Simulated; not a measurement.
Crystal: CuWSe2.

```xyz
8
Lattice="3.2918 0.0000 0.0000 -1.6459 2.8508 0.0000 0.0000 0.0000 17.8543" Properties=species:S:1:pos:R:3 pbc="T T T"
W     0.0000    1.9006   13.6893
W     1.6459    0.9503    4.1650
Se    1.6459    0.9503   11.9730
Se    0.0000    1.9006    5.8813
Se    0.0000    1.9006    2.4745
Se    1.6459    0.9503   15.3798
Cu    0.0000    1.9006    9.6580
Cu    1.6459    0.9503    8.1963
```

The cell comes from a database or a generator and needn't be the stable form of this composition.

| Property | Result |
| --- | --- |
| Program | unnamed code |
| Task | single point |
| Functional | PBE |
| Potentials or basis | built-in PAW |
| Cutoff | 420 eV (not typed: the program's choice for these potentials) |
| k mesh | 9 × 9 × 2 |
| Occupations | fermi-dirac, width 0.05 eV |
| Spin | no spin polarisation |

On this cell: pressure 0.1 GPa; largest force 0.076 eV/Å; band gap on the k mesh none (metal or under the smearing width).

The same run follows on a disturbed copy (atoms moved at random, drawn with an rms of 0.05 Å):

```
CELL_PARAMETERS angstrom
3.29185 0.00000 0.00000
-1.64592 2.85083 0.00000
0.00000 0.00000 17.85428
ATOMIC_POSITIONS crystal
W 0.32429 0.67348 0.76461
W 0.66746 0.34062 0.23461
Se 0.65942 0.31539 0.67294
Se 0.33260 0.66847 0.33207
Se 0.32686 0.67817 0.13876
Se 0.65729 0.33258 0.85951
Cu 0.33469 0.67374 0.54098
Cu 0.66804 0.33955 0.46223
```

What changes?

The energy (extrapolated to zero smearing) moves by +13.3 meV/atom; pressure 1.0 GPa; largest force 1.582 eV/Å; band gap on the k mesh none (metal or under the smearing width).

Forces on the atoms (eV/Å):
```
W    0.522 -0.908  1.185
W   -0.217 -0.027 -0.009
Se  -0.410  0.692 -1.119
Se  -0.020  0.110 -0.416
Se   0.238 -0.084  0.336
Se  -0.119  0.204  0.079
Cu   0.011  0.001  0.255
Cu  -0.005  0.012 -0.310
```

Stress tensor (GPa, compression positive):
```
 0.11  0.34  0.00
 0.34  0.89 -0.49
 0.00 -0.49  1.99
```

Caveats: the run has no spin polarisation; this functional lacks dispersion, which binds the layers, so the pressure and a relaxed spacing across them are unreliable (some runs).

Of two timed runs behind this (PBE single point; inputs of 8 atoms), the shorter took 4.3 s of wall time and the longer 29 s, on 4 threads of Arm Neoverse V1. Launch command: `dft run input.yaml --threads 4 --pin off --max-ram 10240MiB --backend cpu --events-out ev --progress --plain --runs-dir out`. The hosts were shared with other jobs. The program was a development build.
